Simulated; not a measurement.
# A bilayer of two SnO sheets: two sheets slid over each other, part 2 of 4

Aim: map the energy of a bilayer of two SnO sheets (8 atoms in the cell) over two coordinates, and find its wells, ridges and stiffness.

DFT PBE+D3(BJ), scalar-relativistic, plane waves, PAW. The steps go on from the part before.

## 6. The run at (2/8, 2/8) of the map's two axes

Contents of input.yaml:

```yaml
crystal:
  lattice:
    - [3.8201636883, 0.0, 0.0]
    - [0.0, 3.8201636883, 0.0]
    - [0.0, 0.0, 22.2260802162]
  atoms:
    - { symbol: Sn, position: [0.75, 0.25, 0.2024648501] }
    - { symbol: O, position: [0.25, 0.25, 0.2556240236] }
    - { symbol: O, position: [0.75, 0.75, 0.2556240236] }
    - { symbol: Sn, position: [0.25, 0.75, 0.3087831971] }
    - { symbol: Sn, position: [0.5, 1.0, 0.479753515] }
    - { symbol: O, position: [0.0, 1.0, 0.5329126885] }
    - { symbol: O, position: [0.5, 1.5, 0.5329126885] }
    - { symbol: Sn, position: [0.0, 1.5, 0.586071862] }
basis:
  ecutwfc: 420
kpoints:
  mp_grid: { grid: [7, 7, 1] }
hamiltonian:
  xc: pbe
  pseudopotentials: { kind: paw, paw: { folder: soft_1 } }
  dispersion: d3bj
scf:
  occupations: { method: gaussian, width: 0.05 }
output:
  forces: true
  eigenvalues: true
efield:
  axis: 3
  dipole_correction: true
  ramp_width: 0.04
```

The run is started by

```bash
$ dft run input.yaml --threads 2 --pin off --max-ram 6144MiB --backend cpu --events-out ev --progress --plain --runs-dir out
```

The program printed:

```text
Warning: RAYON_NUM_THREADS=2 ignored (pool sized by the plan → 2); use --threads N
Engine: dft, aarch64-unknown-linux-gnu
Pseudopotentials: kind: paw
Pseudopotential: Sn, paw, valence charge 14, recommended cutoff 420 eV (normal), <dir>
Pseudopotential: O, paw, valence charge 6, recommended cutoff 420 eV (normal), <dir>
Functional definition: PBE
  parameter kappa = 0.804
  parameter beta = 0.06672455060314922
  exchange = pbe_x(kappa = kappa, mu = beta*pi^2/3)
  correlation = pbe_c(beta = beta)
Crystal: 8 atoms, lattice volume = 324.360 Å³
Basis set: ecut = 420 eV, 6355 PW (Γ), exchange–correlation on 54×54×300 points (8 copies of the dense FFT grid, shifted against one another)
Bands: 48, of which v1, the nominal top of the filled ones, is band 40 counted from 1 (39 counted from 0)
Symmetry: 2 space group operations
k-points: 16 of 49 (time reversal used)
Non-local potential: Sn, projectors of the file, l = 0: 2, l = 1: 2, l = 2: 2, l = 3: 1
Non-local potential: O, projectors of the file, l = 0: 2, l = 1: 2, l = 2: 1
PAW form: soft (Blöchl's): semilocal exchange-correlation on the pseudo side does not see the compensation charge
PAW one-centre angular grid: Sn, 590 points (default); XC on 64 Gauss nodes
PAW one-centre angular grid: O, 110 points (default); XC on 64 Gauss nodes
Initial density: superposition of atomic densities (neutral atoms: chi_scale 0, normalization atom)
Initial wavefunctions: pseudopotential atomic-orbital guess
Functional: x = pbe(κ = 0.804, μ = 0.2195149727645171), c = pbe(β = 0.06672455060314922)
SCF iter   1: F=—  HF=-26376.222332 eV  |F-HF|=—  |Δ(HF+E_count)|=         —  Δρ=9.26e-2  dr2=3.29e1  ethr=3.10e-3  p=0.000 e·Å  D=1.77e-7 V/Å  ΔV_dip=-0.00 eV  dr2_dipole=4.29e-9  V_vac-E_F(+/−)=5.75/5.75 eV  ⟨swp⟩=7.1  Hψ=2977  notcnv=0
efield: sawtooth ramp at fractional position 0.8743 (placed from the atoms, in the widest stretch of the axis that holds none; the zero of the levels goes with the place), width 0.0400; the density the first Hamiltonian is built on has a dipole p = 0.000 e·Å; the dipole correction subtracts the counter field D = 1.77e-7 V/Å, which shifts the + side's vacuum level by -0.00 eV against the − side's; the planar-averaged density in the ramp window peaks in size at 1.6e-6 e/Å³
preconditioner: auto → Resta (q_TF=auto, 2.161 Å⁻¹)  ε∞=2.0  [insulator: Δε(μ)=3.141 eV  Ē_g=18.178 eV  σ=0.050 eV  W_gap=1.00  n_scr=50 (ndim 8)  ℏωp=18.4 eV  f_vac=0.460  D(μ)=0.00/eV (n_scr^D=0)  ε∞_Penn≈2.0  vacuum switching on, ρ_ref=2.4e-2 e/Å³]
SCF iter   2: F=—  HF=-26370.123620 eV  |F-HF|=—  |Δ(HF+E_count)|=    6.10e0  Δρ=6.50e-2  dr2=1.01e1  ethr=3.10e-3  p=0.000 e·Å  D=4.07e-5 V/Å  ΔV_dip=-0.00 eV  dr2_dipole=5.03e-8  V_vac-E_F(+/−)=3.15/3.15 eV  ⟨swp⟩=4.6  Hψ=1901  notcnv=0  defer=48
SCF iter   3: F=—  HF=-26368.214489 eV  |F-HF|=—  |Δ(HF+E_count)|=    1.91e0  Δρ=1.42e-2  dr2=6.10e-1  ethr=3.10e-3  p=-0.000 e·Å  D=-5.34e-6 V/Å  ΔV_dip=0.00 eV  dr2_dipole=1.65e-9  V_vac-E_F(+/−)=4.14/4.14 eV  ⟨swp⟩=3.0  Hψ=1369  notcnv=0  defer=52
SCF iter   4: F=—  HF=-26368.163176 eV  |F-HF|=—  |Δ(HF+E_count)|=   5.13e-2  Δρ=5.64e-3  dr2=1.82e-1  ethr=7.62e-4  p=0.000 e·Å  D=6.01e-5 V/Å  ΔV_dip=-0.00 eV  dr2_dipole=1.03e-7  V_vac-E_F(+/−)=3.53/3.53 eV  ⟨swp⟩=2.9  Hψ=1184  notcnv=0  defer=49
SCF iter   5: F=—  HF=-26368.131618 eV  |F-HF|=—  |Δ(HF+E_count)|=   3.16e-2  Δρ=1.97e-3  dr2=2.09e-2  ethr=2.28e-4  p=-0.000 e·Å  D=-3.10e-5 V/Å  ΔV_dip=0.00 eV  dr2_dipole=3.51e-8  V_vac-E_F(+/−)=3.82/3.82 eV  ⟨swp⟩=3.0  Hψ=1028  notcnv=0  defer=49
SCF iter   6: F=—  HF=-26368.127768 eV  |F-HF|=—  |Δ(HF+E_count)|=   3.85e-3  Δρ=4.14e-4  dr2=1.65e-3  ethr=2.61e-5  p=0.000 e·Å  D=4.41e-5 V/Å  ΔV_dip=-0.00 eV  dr2_dipole=6.53e-8  V_vac-E_F(+/−)=3.82/3.82 eV  ⟨swp⟩=2.2  Hψ=1024  notcnv=0  defer=49
SCF iter   7: F=—  HF=-26368.127810 eV  |F-HF|=—  |Δ(HF+E_count)|=   4.27e-5  Δρ=3.57e-4  dr2=6.58e-4  ethr=2.06e-6  p=-0.000 e·Å  D=-3.94e-5 V/Å  ΔV_dip=0.00 eV  dr2_dipole=5.51e-8  V_vac-E_F(+/−)=3.87/3.87 eV  ⟨swp⟩=3.1  Hψ=1402  notcnv=0  defer=49
SCF iter   8: F=—  HF=-26368.127672 eV  |F-HF|=—  |Δ(HF+E_count)|=   1.39e-4  Δρ=3.64e-5  dr2=4.75e-6  ethr=8.22e-7  p=0.000 e·Å  D=7.14e-5 V/Å  ΔV_dip=-0.00 eV  dr2_dipole=1.73e-7  V_vac-E_F(+/−)=3.86/3.86 eV  ⟨swp⟩=2.0  Hψ=975  notcnv=0  defer=49
SCF iter   9: F=—  HF=-26368.127456 eV  |F-HF|=—  |Δ(HF+E_count)|=   2.15e-4  Δρ=4.36e-5  dr2=7.90e-6  ethr=5.94e-9  p=-0.000 e·Å  D=-1.03e-4 V/Å  ΔV_dip=0.00 eV  dr2_dipole=3.69e-7  V_vac-E_F(+/−)=3.86/3.86 eV  ⟨swp⟩=3.3  Hψ=1611  notcnv=0  defer=49
SCF iter  10: F=—  HF=-26368.127455 eV  |F-HF|=—  |Δ(HF+E_count)|=   1.37e-6  Δρ=7.92e-6  dr2=2.50e-7  ethr=5.94e-9  p=0.000 e·Å  D=4.30e-7 V/Å  ΔV_dip=-0.00 eV  dr2_dipole=5.82e-12  V_vac-E_F(+/−)=3.86/3.86 eV  ⟨swp⟩=2.0  Hψ=979  notcnv=0  defer=49
SCF iter  11: F=-26368.127455 eV  HF=-26368.127455 eV  |F-HF|=1.29e-9  |Δ(HF+E_count)|=   1.02e-8  Δρ=1.46e-6  dr2=5.00e-9  ethr=1.25e-10  p=0.000 e·Å  D=2.56e-6 V/Å  ΔV_dip=-0.00 eV  dr2_dipole=2.02e-10  V_vac-E_F(+/−)=3.86/3.86 eV  ⟨swp⟩=15.2  Hψ=4081  notcnv=0
SCF 1 converged in 11 iterations: F = -26368.127455 eV  dr2 = 5.00e-9
SCF converged after 11 iterations
Free energy (F): -26368.127455 eV
Harris-Foulkes:  -26368.127455 eV  (|F-HF|=1.29e-9)
Internal energy: -26368.127455 eV  (E = F + TS)
E sigma→0 (E₀):  -26368.127455 eV
Fermi energy:    2.300091 eV
Dipole field:    D = -0.000012 V/Å  (p = -0.000022 e·Å, saw-weighted, corrected)
Work function:   Φ+ = 3.8614 eV   Φ− = 3.8611 eV
Levels:          The Fermi level and band energies are counted from a zero that moves with the ramp; work functions are not
--- Per-component energies (eV) ---
  E_band       = -990.623464
  E_kinetic    = 1342.012655
  E_local      = -43534.302319  (includes V_loc(G=0)·N_el)
  E_nonlocal   = 790.039269
  E_hartree    = 21279.201117
  E_xc         = -788.220240
  E_vxc        = -683.595435  (∫ρ·V_xc dr)
  E_paw        = -18126.166407  (= ΣΔE_a)
  E_vpaw       = -1463.185138  (= ΣTr[D̂ρ^β])
  E_aug_tail   = 0.004188  (compensation charges beyond the density's cutoff)
  E_efield     = 0.000000  (sawtooth field / dipole correction)
  E_vefield    = 0.000000  (∫n·V_field dr)
  E_ewald      = 12670.579058
  E_disp       = -1.274776  (pairwise vdW)
  E_smearing   = -0.000000  (= −TS)
  E_closure    = -0.000000  (closes the sum)
  Σ components = -26368.127455   (vs F -26368.127455, Δ=0.00e0)
--- Forces (eV/Å), atoms counted from 1 ---
  atom   1  Sn    -0.00883327    -0.00883327     0.02219474
  atom   2  O      0.01742196    -0.04606135     0.00726003
  atom   3  O     -0.04606135     0.01742196     0.00726003
  atom   4  Sn    -0.05260059    -0.05260059    -0.03831004
  atom   5  Sn     0.05260050     0.05260050     0.03826223
  atom   6  O      0.04606155    -0.01742195    -0.00722986
  atom   7  O     -0.01742195     0.04606155    -0.00722986
  atom   8  Sn     0.00883330     0.00883330    -0.02220866
  max |Σ_I F_I| component: 1.38e-6 eV/Å
--- Band table (eV; the first three rows and the last of 16) ---
  k-point 0: bands = ["-19.8178", "-19.8177", "-19.4588", "-19.4587", "-19.4167", "-19.4164", "-19.4158", "-19.4157", "-19.4053", "-19.4053", "-19.3732", "-19.3731", "-19.3717", "-19.3685", "-19.3426", "-19.3396", "-19.3349", "-19.3342", "-19.3340", "-19.3336", "-17.8815", "-17.8801", "-15.3823", "-15.3823", "-6.2326", "-6.0648", "-3.8799", "-3.8798", "-3.8793", "-3.8793", "-3.2651", "-2.7073", "-1.3021", "-1.3020", "-0.8934", "-0.8933", "-0.8927", "-0.8927", "0.3375", "1.1058", "3.6280", "3.9436", "3.9484", "5.1327", "5.9205", "6.3260", "6.3432", "6.3512"]
  k-point 1: bands = ["-19.8085", "-19.8083", "-19.4589", "-19.4587", "-19.4189", "-19.4187", "-19.4158", "-19.4152", "-19.4095", "-19.4095", "-19.4006", "-19.3996", "-19.3705", "-19.3705", "-19.3651", "-19.3620", "-19.3350", "-19.3348", "-19.3275", "-19.3249", "-17.7196", "-17.7182", "-15.4778", "-15.4778", "-6.1721", "-6.0220", "-3.8877", "-3.8692", "-3.7528", "-3.7527", "-3.4323", "-3.0539", "-1.5434", "-1.5102", "-1.0701", "-1.0699", "-0.9677", "-0.7629", "0.3991", "1.1355", "4.1148", "4.3415", "4.3608", "5.2075", "5.6321", "5.8023", "6.1762", "6.5281"]
  k-point 2: bands = ["-19.7824", "-19.7822", "-19.5510", "-19.5507", "-19.4245", "-19.4244", "-19.4190", "-19.4189", "-19.4147", "-19.4145", "-19.4116", "-19.4111", "-19.3634", "-19.3632", "-19.3486", "-19.3451", "-19.3375", "-19.3375", "-19.3237", "-19.3210", "-17.3090", "-17.3076", "-15.7650", "-15.7647", "-5.9781", "-5.8670", "-4.0782", "-3.9223", "-3.7303", "-3.6895", "-3.3885", "-3.3884", "-1.9418", "-1.9217", "-1.5442", "-1.5442", "-0.9430", "-0.4480", "0.4674", "1.0834", "4.1142", "4.6835", "4.7126", "5.0244", "5.3227", "5.7556", "6.2331", "6.6887"]
  k-point 15: bands = ["-19.7533", "-19.7527", "-19.7397", "-19.7384", "-19.4255", "-19.4254", "-19.4245", "-19.4242", "-19.3929", "-19.3928", "-19.3917", "-19.3915", "-19.3318", "-19.3298", "-19.3288", "-19.3272", "-19.3176", "-19.3132", "-19.3127", "-19.3117", "-16.3330", "-16.3317", "-16.2026", "-16.2024", "-6.6450", "-6.6303", "-6.5139", "-6.4946", "-3.2717", "-3.2242", "-3.0188", "-3.0184", "-0.5113", "-0.5076", "-0.3646", "-0.2745", "-0.2744", "0.0554", "0.1151", "0.4232", "3.4585", "3.9477", "4.0713", "4.1328", "5.4926", "5.8413", "5.9263", "6.4621"]
```

Run time: 16 s. Hardware: 2 threads of Arm Neoverse V2, shared host; peak memory 0.57 GiB.

From the log: gap on the mesh 2.32 eV; ionisation potential 5.02 eV; electron affinity 2.70 eV.

## 7. Point (0/8, 3/8) of the map's two axes

input.yaml: that of step 6 with these lines changed.

```diff
@@ -10,6 +10,6 @@
     - { symbol: Sn, position: [0.25, 0.75, 0.3087831971] }
-    - { symbol: Sn, position: [0.5, 1.0, 0.479753515] }
-    - { symbol: O, position: [0.0, 1.0, 0.5329126885] }
-    - { symbol: O, position: [0.5, 1.5, 0.5329126885] }
-    - { symbol: Sn, position: [0.0, 1.5, 0.586071862] }
+    - { symbol: Sn, position: [0.25, 1.125, 0.479753515] }
+    - { symbol: O, position: [-0.25, 1.125, 0.5329126885] }
+    - { symbol: O, position: [0.25, 1.625, 0.5329126885] }
+    - { symbol: Sn, position: [-0.25, 1.625, 0.586071862] }
 basis:
```

The run is started by

```bash
$ dft run input.yaml --threads 2 --pin off --max-ram 6144MiB --backend cpu --events-out ev --progress --plain --runs-dir out
```

The program printed (excerpt; [...] marks lines left out):

```text
[...]
SCF converged after 11 iterations
Free energy (F): -26368.123943 eV
[...]
E sigma→0 (E₀):  -26368.123943 eV
Fermi energy:    2.223645 eV
Dipole field:    D = -0.000030 V/Å  (p = -0.000054 e·Å, saw-weighted, corrected)
Work function:   Φ+ = 3.9407 eV   Φ− = 3.9400 eV
Levels:          The Fermi level and band energies are counted from a zero that moves with the ramp; work functions are not
[...]
  atom   2  O      0.00000000    -0.03931362     0.00461599
  atom   3  O      0.00000000     0.01594455     0.00845455
  atom   4  Sn     0.00000000    -0.05451484    -0.04525854
  atom   5  Sn     0.00000000     0.05451264     0.04515988
  atom   6  O      0.00000000    -0.01594487    -0.00838833
  atom   7  O      0.00000000     0.03931559    -0.00454926
  atom   8  Sn     0.00000000     0.00806545    -0.02087291
[...]
--- Band table (eV; the first three rows and the last of 16) ---
[...]
```

Wall time 17 s (2 threads of Arm Neoverse V2, shared host); peak memory 0.57 GiB.

This gives gap on the mesh 2.13 eV; ionisation potential 5.00 eV; electron affinity 2.88 eV.

## 8. Grid point (1/8, 2/8) of the map's two axes

input.yaml: that of step 7 with these lines changed.

```diff
@@ -10,6 +10,6 @@
     - { symbol: Sn, position: [0.25, 0.75, 0.3087831971] }
-    - { symbol: Sn, position: [0.25, 1.125, 0.479753515] }
-    - { symbol: O, position: [-0.25, 1.125, 0.5329126885] }
-    - { symbol: O, position: [0.25, 1.625, 0.5329126885] }
-    - { symbol: Sn, position: [-0.25, 1.625, 0.586071862] }
+    - { symbol: Sn, position: [0.375, 1.0, 0.479753515] }
+    - { symbol: O, position: [-0.125, 1.0, 0.5329126885] }
+    - { symbol: O, position: [0.375, 1.5, 0.5329126885] }
+    - { symbol: Sn, position: [-0.125, 1.5, 0.586071862] }
 basis:
```

The run is started by

```bash
$ dft run input.yaml --threads 2 --pin off --max-ram 6144MiB --backend cpu --events-out ev --progress --plain --runs-dir out
```

The program printed (excerpt; [...] marks lines left out):

```text
[...]
SCF converged after 11 iterations
Free energy (F): -26368.086943 eV
[...]
E sigma→0 (E₀):  -26368.086943 eV
Fermi energy:    2.248308 eV
Dipole field:    D = -0.000021 V/Å  (p = -0.000037 e·Å, saw-weighted, corrected)
Work function:   Φ+ = 3.9217 eV   Φ− = 3.9213 eV
Levels:          The Fermi level and band energies are counted from a zero that moves with the ramp; work functions are not
[...]
  atom   2  O      0.01338212    -0.05630194    -0.00046546
  atom   3  O     -0.03542066     0.02245641     0.00152326
  atom   4  Sn    -0.04089285    -0.07528248    -0.11805954
  atom   5  Sn     0.04089173     0.07528068     0.11799781
  atom   6  O      0.03542170    -0.02245641    -0.00147625
  atom   7  O     -0.01338246     0.05630306     0.00051272
  atom   8  Sn     0.00678016     0.01138419    -0.01969314
[...]
--- Band table (eV; the first three rows and the last of 25) ---
[...]
```

Wall time 24 s (2 threads of Arm Neoverse V2, shared host); peak memory 0.63 GiB.

From the log: gap on the mesh 2.16 eV; ionisation potential 5.00 eV; electron affinity 2.84 eV.

(Continued in part 3 of 4.)
